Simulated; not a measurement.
# ZnSe with one H guest: a line through an energy map

Aim: follow the energy of ZnSe with one H guest (9 atoms in the cell, cell charge +1) along one coordinate, place of H9 along a1, with the other held at place of H9 along a2 = 0.000.

Method: DFT PBEsol, scalar-relativistic, plane waves, PAW.

3 further runs of the same task are left out: 1 that didn't finish, 2 set aside as unsound or not needed.

## Step 1: The structure to begin with

The structure is tetragonal, space group P4/nmm (No. 129). Conventional cell: a = 4.026 Å, b = 4.026 Å, c = 5.541 Å, α = 90.00°, β = 90.00°, γ = 90.00°. Around Zn (site symmetry -4m2) lie 4 Se at 2.50 Å and 4 Zn at 2.85 Å. Around Se (site symmetry 4mm) lie 4 Zn at 2.50 Å.

Structure file:

```xyz
4
Lattice="4.0256 0.0000 0.0000 0.0000 4.0256 0.0000 0.0000 0.0000 5.5406" Properties=species:S:1:pos:R:3 pbc="T T T"
Zn    0.0000    0.0000    0.0000
Zn    2.0128    2.0128    0.0000
Se    0.0000    2.0128    1.4831
Se    2.0128    0.0000    4.0575
```

It goes back to an entry of the Materials Project, which need not be the stable form.

This cell was relaxed beforehand with the same method: volume 22.45 Å³/atom, gap on the mesh 1.72 eV.

## Step 2: Plan of the line

Atoms count from 1 in the order of the input.

A guest moved over a lattice plane through the rigid host; the plane is (1 0 1) of the conventional cell, half-way across the widest gap between atomic layers, origin above Zn3.

First coordinate, place of H9 along a1: 6 values from 0.000 to 0.833, periodic. Second coordinate, place of H9 along a2: 6 values from 0.000 to 0.833, periodic.

Nothing else is relaxed (host rigid, guest held in the plane). Points are written as (first, second).

The two vectors of the plane (Å): (-4.026, 0.000, 5.541); (0.000, -4.026, 0.000).

## Step 3: Point (1/6, 0/6) of the map's two axes

Input file input.yaml:

```yaml
crystal:
  lattice:
    - [-4.0256375597, -4.0256375597, 0.0]
    - [-4.0256375597, 4.0256375597, 0.0]
    - [4.0256375597, 0.0, -5.5406228226]
  atoms:
    - { symbol: Zn, position: [0.5, 0.5, 0.0] }
    - { symbol: Zn, position: [0.0, 0.0, 0.0] }
    - { symbol: Zn, position: [0.0, 0.5, 0.0] }
    - { symbol: Zn, position: [0.5, 0.0, 0.0] }
    - { symbol: Se, position: [0.1161581573, 0.6161581573, 0.7323163146] }
    - { symbol: Se, position: [0.6161581573, 0.1161581573, 0.7323163146] }
    - { symbol: Se, position: [0.8838418427, 0.8838418427, 0.2676836854] }
    - { symbol: Se, position: [0.3838418427, 0.3838418427, 0.2676836854] }
    - { symbol: H, position: [-0.1250295623, 0.3749704377, -0.253063887] }
total_charge: 1
basis:
  ecutwfc: 420
kpoints:
  mp_grid: { grid: [6, 6, 6] }
hamiltonian:
  xc: pbesol
  pseudopotentials: { kind: paw, paw: { folder: soft_1 } }
scf:
  occupations: { method: gaussian, width: 0.05 }
output:
  forces: true
  stress: true
  eigenvalues: true
  write_density: true
  write_potential: true
  elf: true
  volumetric_format: npy
```

Launch:

```console
$ dft run input.yaml --threads 4 --pin off --max-ram 8192MiB --backend cpu --events-out ev --progress --plain --runs-dir out
```

What it wrote:

```text
Warning: <dir> the record states the generating functional pbe (its physics header spells it `PBE`), which answers neither for hamiltonian.xc's functional nor for the pbesol family's — results may be inconsistent (PPs are generated against a specific XC)
Warning: <dir> the record states the generating functional pbe (its physics header spells it `PBE`), which answers neither for hamiltonian.xc's functional nor for the pbesol family's — results may be inconsistent (PPs are generated against a specific XC)
Warning: <dir> the record states the generating functional pbe (its physics header spells it `PBE`), which answers neither for hamiltonian.xc's functional nor for the pbesol family's — results may be inconsistent (PPs are generated against a specific XC)
Warning: RAYON_NUM_THREADS=4 ignored (pool sized by the plan → 4); use --threads N
Engine: dft, aarch64-unknown-linux-gnu
Pseudopotentials: kind: paw
Pseudopotential: Zn, paw, valence charge 12, recommended cutoff 420 eV (normal), <dir>
Pseudopotential: Se, paw, valence charge 16, recommended cutoff 420 eV (normal), <dir>
Pseudopotential: H, paw, valence charge 1, recommended cutoff 420 eV (normal), <dir>
Functional definition: PBEsol
  exchange = pbesol_x
  correlation = pbesol_c
Crystal: 9 atoms, lattice volume = 179.580 Å³
Basis set: ecut = 420 eV, 3539 PW (Γ), exchange–correlation on 80×80×96 points (8 copies of the dense FFT grid, shifted against one another)
Bands: 68, of which v1, the nominal top of the filled ones, is band 56 counted from 1 (55 counted from 0)
Symmetry: 2 space group operations
Space group: Cm (ITA 8), of the structure as read, at distance tolerance 5.6e-5 Å
k-points: 68 of 216 (time reversal used)
Non-local potential: Zn, projectors of the file, l = 0: 2, l = 1: 2, l = 2: 3, l = 3: 1
Non-local potential: Se, projectors of the file, l = 0: 2, l = 1: 2, l = 2: 3, l = 3: 1
Non-local potential: H, projectors of the file, l = 0: 2, l = 1: 1
PAW form: soft (Blöchl's): semilocal exchange-correlation on the pseudo side does not see the compensation charge
PAW frozen core: Zn, regenerated for the run's functional, and the local potential with it (the file was generated under x = pbe(κ = 0.804, μ = 0.2195149727645171), c = pbe(β = 0.06672455060314922))
PAW frozen core: Se, regenerated for the run's functional, and the local potential with it (the file was generated under x = pbe(κ = 0.804, μ = 0.2195149727645171), c = pbe(β = 0.06672455060314922))
PAW one-centre angular grid: Zn, 590 points (default); XC on 64 Gauss nodes
PAW one-centre angular grid: Se, 590 points (default); XC on 64 Gauss nodes
PAW one-centre angular grid: H, 110 points (default); XC on 64 Gauss nodes
Initial density: superposition of atomic densities (chi_scale 0.1, normalization cell, long waves kept (reshape's long-wave potential 0.12 eV rms))
Initial wavefunctions: pseudopotential atomic-orbital guess
Functional: x = pbesol(κ = 0.804, μ = 0.12345679012345678), c = pbesol(β = 0.046)
SCF iter   1: F=—  HF=-34849.881519 eV  |F-HF|=—  |Δ(HF+E_count)|=         —  Δρ=9.26e-2  dr2=1.54e1  ethr=3.10e-3  ⟨swp⟩=6.5  Hψ=19837  notcnv=0  defer=71
preconditioner: auto → Resta (q_TF=auto, 2.522 Å⁻¹)  ε∞=4.5  [insulator: Δε(μ)=0.054 eV  Ē_g=12.548 eV  σ=0.050 eV  W_gap=0.55  n_scr=44 (ndim 8)  ℏωp=23.5 eV  f_vac=0.073  D(μ)=0.92/eV (n_scr^D=0)  ε∞_Penn≈4.5]
SCF iter   2: F=—  HF=-34846.014336 eV  |F-HF|=—  |Δ(HF+E_count)|=    3.87e0  Δρ=1.74e-2  dr2=1.17e0  ethr=3.10e-3  ⟨swp⟩=3.0  Hψ=8469  notcnv=0  defer=353
SCF iter   3: F=—  HF=-34845.491555 eV  |F-HF|=—  |Δ(HF+E_count)|=   5.23e-1  Δρ=1.36e-2  dr2=5.37e-1  ethr=1.04e-3  ⟨swp⟩=2.0  Hψ=8005  notcnv=0  defer=361
SCF iter   4: F=—  HF=-34845.428195 eV  |F-HF|=—  |Δ(HF+E_count)|=   6.34e-2  Δρ=8.10e-3  dr2=8.10e-2  ethr=4.79e-4  ⟨swp⟩=3.0  Hψ=7341  notcnv=0  defer=361
SCF iter   5: F=—  HF=-34845.459665 eV  |F-HF|=—  |Δ(HF+E_count)|=   3.15e-2  Δρ=5.33e-3  dr2=2.95e-2  ethr=7.23e-5  ⟨swp⟩=2.0  Hψ=7993  notcnv=0  defer=371
SCF iter   6: F=—  HF=-34845.447349 eV  |F-HF|=—  |Δ(HF+E_count)|=   1.23e-2  Δρ=1.85e-3  dr2=3.59e-3  ethr=2.63e-5  ⟨swp⟩=2.0  Hψ=6867  notcnv=0  defer=371
SCF iter   7: F=—  HF=-34845.447404 eV  |F-HF|=—  |Δ(HF+E_count)|=   5.44e-5  Δρ=5.86e-4  dr2=5.46e-4  ethr=3.21e-6  ⟨swp⟩=2.0  Hψ=7530  notcnv=0  defer=371
SCF iter   8: F=—  HF=-34845.448108 eV  |F-HF|=—  |Δ(HF+E_count)|=   7.05e-4  Δρ=1.79e-4  dr2=6.85e-5  ethr=4.87e-7  ⟨swp⟩=2.0  Hψ=8052  notcnv=0  defer=371
SCF iter   9: F=—  HF=-34845.448178 eV  |F-HF|=—  |Δ(HF+E_count)|=   7.00e-5  Δρ=4.77e-5  dr2=4.25e-6  ethr=6.12e-8  ⟨swp⟩=2.0  Hψ=8061  notcnv=0  defer=371
SCF iter  10: F=—  HF=-34845.448187 eV  |F-HF|=—  |Δ(HF+E_count)|=   8.75e-6  Δρ=3.31e-5  dr2=1.10e-6  ethr=3.79e-9  ⟨swp⟩=2.0  Hψ=8062  notcnv=0  defer=371
SCF iter  11: F=—  HF=-34845.448187 eV  |F-HF|=—  |Δ(HF+E_count)|=   7.31e-8  Δρ=2.67e-5  dr2=7.06e-7  ethr=9.81e-10  ⟨swp⟩=2.0  Hψ=6429  notcnv=0  defer=371
SCF iter  12: F=-34845.448187 eV  HF=-34845.448187 eV  |F-HF|=2.15e-8  |Δ(HF+E_count)|=   5.27e-8  Δρ=6.89e-6  dr2=7.25e-8  ethr=8.93e-11  ⟨swp⟩=14.9  Hψ=37997  notcnv=0
SCF 1 converged in 12 iterations: F = -34845.448187 eV  dr2 = 7.25e-8
SCF converged after 12 iterations
Free energy (F): -34845.448187 eV
Harris-Foulkes:  -34845.448187 eV  (|F-HF|=2.15e-8)
Internal energy: -34845.448174 eV  (E = F + TS)
E sigma→0 (E₀):  -34845.448181 eV
Entropy (-TS):   -0.000013 eV (-0.001 meV/atom)
Fermi energy:    6.757565 eV
--- Per-component energies (eV) ---
  E_band       = -1577.965227
  E_kinetic    = 1035.291458
  E_local      = -19971.501978  (includes V_loc(G=0)·N_el)
  E_nonlocal   = 1870.922335
  E_hartree    = 9243.543070
  E_xc         = -648.794432
  E_vxc        = -566.064831  (∫ρ·V_xc dr)
  E_paw        = -15783.842673  (= ΣΔE_a)
  E_vpaw       = -2433.699701  (= ΣTr[D̂ρ^β])
  E_aug_tail   = -0.003203  (compensation charges beyond the density's cutoff)
  E_ewald      = -10598.285981
  E_core_change = 7.223231  (= ΣΔE_core)
  E_smearing   = -0.000013  (= −TS)
  E_closure    = 0.000000  (closes the sum)
  E_deformation_potential = 12.577642  (in the stress; not in F)
  Σ components = -34845.448187   (vs F -34845.448187, Δ=0.00e0)
--- Forces (eV/Å), atoms counted from 1 ---
  atom   1  Zn    -0.00212851    -0.00909125    -0.40526055
  atom   2  Zn    -0.00212851     0.00909125    -0.40526055
  atom   3  Zn     0.04935737     0.00000000    -4.33600453
  atom   4  Zn    -0.02034365     0.00000000    -0.96831123
  atom   5  Se     0.41742090     0.00000000     0.94443278
  atom   6  Se    -0.38204223     0.00000000     0.91227965
  atom   7  Se    -0.00131930    -0.06250173     0.28866413
  atom   8  Se    -0.00131930     0.06250173     0.28866413
  atom   9  H     -0.05749702     0.00000000     3.68073663
  max |Σ_I F_I| component: 5.95e-5 eV/Å
--- Stress (GPa, compression-positive) ---
       -0.273268      -0.000000      -0.019457
       -0.000000       1.095392      -0.000000
       -0.019457      -0.000000       6.073485
  P = ⅓ Tr σ = 2.2985 GPa (22.985 kbar)
--- Band table (eV; the first three rows and the last of 68) ---
  k-point 0: bands = ["-40.9027", "-40.8686", "-40.8671", "-40.8596", "-40.8344", "-40.8270", "-40.7509", "-40.7488", "-40.7224", "-40.7204", "-40.1300", "-40.1299", "-40.1293", "-40.1292", "-40.1247", "-40.1246", "-40.1124", "-40.1120", "-40.1089", "-40.1088", "-7.1356", "-6.0645", "-5.6444", "-5.3958", "-1.9591", "-0.8034", "-0.7676", "-0.6660", "-0.5616", "-0.4739", "-0.3463", "-0.2446", "-0.0662", "-0.0228", "-0.0008", "0.1907", "0.2334", "0.2367", "0.3146", "0.3298", "0.3974", "0.4051", "0.4163", "0.5999", "1.3312", "2.1847", "2.3823", "3.1885", "3.7025", "3.7564", "3.9129", "3.9269", "4.1342", "6.4833", "6.5051", "6.6712", "6.8439", "8.5299", "9.2838", "11.3034", "11.4261", "11.5720", "11.5946", "11.9341", "12.2316", "12.3006", "14.6141", "14.8260"]
  k-point 1: bands = ["-40.9027", "-40.8686", "-40.8671", "-40.8596", "-40.8344", "-40.8270", "-40.7509", "-40.7488", "-40.7224", "-40.7204", "-40.1300", "-40.1299", "-40.1293", "-40.1292", "-40.1247", "-40.1246", "-40.1124", "-40.1120", "-40.1089", "-40.1088", "-7.0949", "-6.0659", "-5.7072", "-5.3976", "-1.9673", "-0.8071", "-0.7709", "-0.6699", "-0.5789", "-0.4900", "-0.3486", "-0.2289", "-0.0760", "-0.0286", "-0.0063", "0.1923", "0.2323", "0.2348", "0.3163", "0.3214", "0.3930", "0.4025", "0.4117", "0.5992", "1.3276", "2.2905", "2.2966", "3.3052", "3.7923", "3.9728", "3.9899", "4.0178", "4.2039", "6.0545", "6.3755", "6.5319", "6.9344", "8.8833", "9.5683", "10.7764", "10.9148", "10.9690", "11.2331", "11.3280", "12.4261", "12.4999", "14.9126", "15.5687"]
  k-point 2: bands = ["-40.9027", "-40.8686", "-40.8671", "-40.8596", "-40.8344", "-40.8270", "-40.7509", "-40.7488", "-40.7224", "-40.7204", "-40.1300", "-40.1299", "-40.1293", "-40.1292", "-40.1247", "-40.1246", "-40.1124", "-40.1120", "-40.1089", "-40.1088", "-7.0014", "-6.0689", "-5.8441", "-5.4012", "-1.9840", "-0.8148", "-0.7773", "-0.6777", "-0.6110", "-0.5144", "-0.3531", "-0.1938", "-0.1056", "-0.0403", "-0.0173", "0.1960", "0.2299", "0.2309", "0.3039", "0.3206", "0.3850", "0.3979", "0.4034", "0.5980", "1.3203", "2.1549", "2.5419", "3.5585", "3.9849", "4.1338", "4.2464", "4.3655", "4.3863", "5.4214", "6.1099", "6.2416", "7.0811", "9.3141", "9.8467", "10.0113", "10.1028", "10.2874", "10.4113", "11.0505", "12.8607", "12.9436", "14.5014", "15.5807"]
  k-point 67: bands = ["-40.9027", "-40.8686", "-40.8671", "-40.8596", "-40.8344", "-40.8270", "-40.7509", "-40.7488", "-40.7224", "-40.7204", "-40.1300", "-40.1299", "-40.1293", "-40.1292", "-40.1247", "-40.1246", "-40.1122", "-40.1121", "-40.1088", "-40.1088", "-6.6068", "-6.3443", "-5.7185", "-5.6763", "-1.9077", "-0.7698", "-0.6550", "-0.5704", "-0.5283", "-0.0678", "-0.0574", "-0.0345", "0.0031", "0.0433", "0.1105", "0.1107", "0.1325", "0.1700", "0.1720", "0.1794", "0.1820", "0.2811", "0.3072", "0.3287", "0.9180", "1.3272", "1.4082", "2.1213", "4.2677", "4.6244", "5.0979", "5.5046", "5.7537", "5.8594", "5.9952", "6.0091", "6.9207", "9.2850", "10.2776", "10.3337", "11.3097", "12.1165", "12.4245", "12.5340", "12.5864", "12.6277", "13.1214", "13.4361"]
```

Run time: 33 s. Hardware: 4 threads of Arm Neoverse V2, shared host; peak memory 0.92 GiB.

Axes a, b and c in the maps are those of this run's conventional cell (a, b, c = 8.051, 8.051, 6.849 Å).

Density in a lattice plane of the grid's cell (edges 8.05 and 6.85 Å, at 0.250 of the third edge), which holds Zn and Se and H.

Ten even steps from '0' (0.01 e/Å³) to '9' (41.91 e/Å³):
```
000003200000000003200000
000000000000000000000000
000000000000000000000000
000000000000000000000000
000000000000000000000000
000000000000000000000000
000000000000000000000000
000000000000000000000000
000000000000000000000000
000000000000000000000000
000000000000000000000000
000131000000000131000000
002960000000002960000000
003610000000003610000000
000000000000000000000000
000000000000000000000000
000000230000000000230000
000003830000000003830000
```
Columns run along the first of these edges and rows up along the second, over one cell in 24 and 18 even steps from the bottom left corner. Atoms in the plane (fractional): Zn at (0.75, 0.00), Zn at (0.25, 0.00), Se at (0.63, 0.27), Se at (0.13, 0.27), H at (0.88, 0.25).

ELF in the same plane.

Ten even steps from ' ' (0.00) to '@' (0.98):
```
........        ................        ........
  ......    ......        ......    ........    
  ..............          ..............        
  ............            ............          
    ......                ........              
                                                
                                                
          ::==++--..              ::==++--..    
      ::**%%%%%%**::          ::**%%%%%%**::    
  ..==##%%@@%%%%##--      ..==##%%@@%%%%**::    
::==##%%%%%%%%%%**::    ..==##%%%%%%%%##++----==
==**##++==**####==..  ..==####**==**##**++##@@##
**##==....**##++::....--**##==....++##**%%@@@@##
**++::::++##**--....::++##**::..==****##@@@@##**
****++**##**::......::**##**++++**++====++====++
****####++::..    ..::**####****==::........::++
++**++--..        ..::++****++--..        ..::++
----::..          ..::------::..          ..::--
```
Columns run along the first of these edges and rows up along the second, over one cell in 24 and 18 even steps from the bottom left corner. Atoms in the plane (fractional): Zn at (0.75, 0.00), Zn at (0.25, 0.00), Se at (0.63, 0.27), Se at (0.13, 0.27), H at (0.88, 0.25).

Both are smooth fields of the valence electrons: close to the nuclei they are not physical.

Outside the cores ELF peaks at 0.99 at H; 0.89 beside Se, off the lines to its neighbours, 1.0 Å from Se; 0.78 on the Se–Zn line, 0.9 Å from Se.

(Continued in part 2 of 2.)
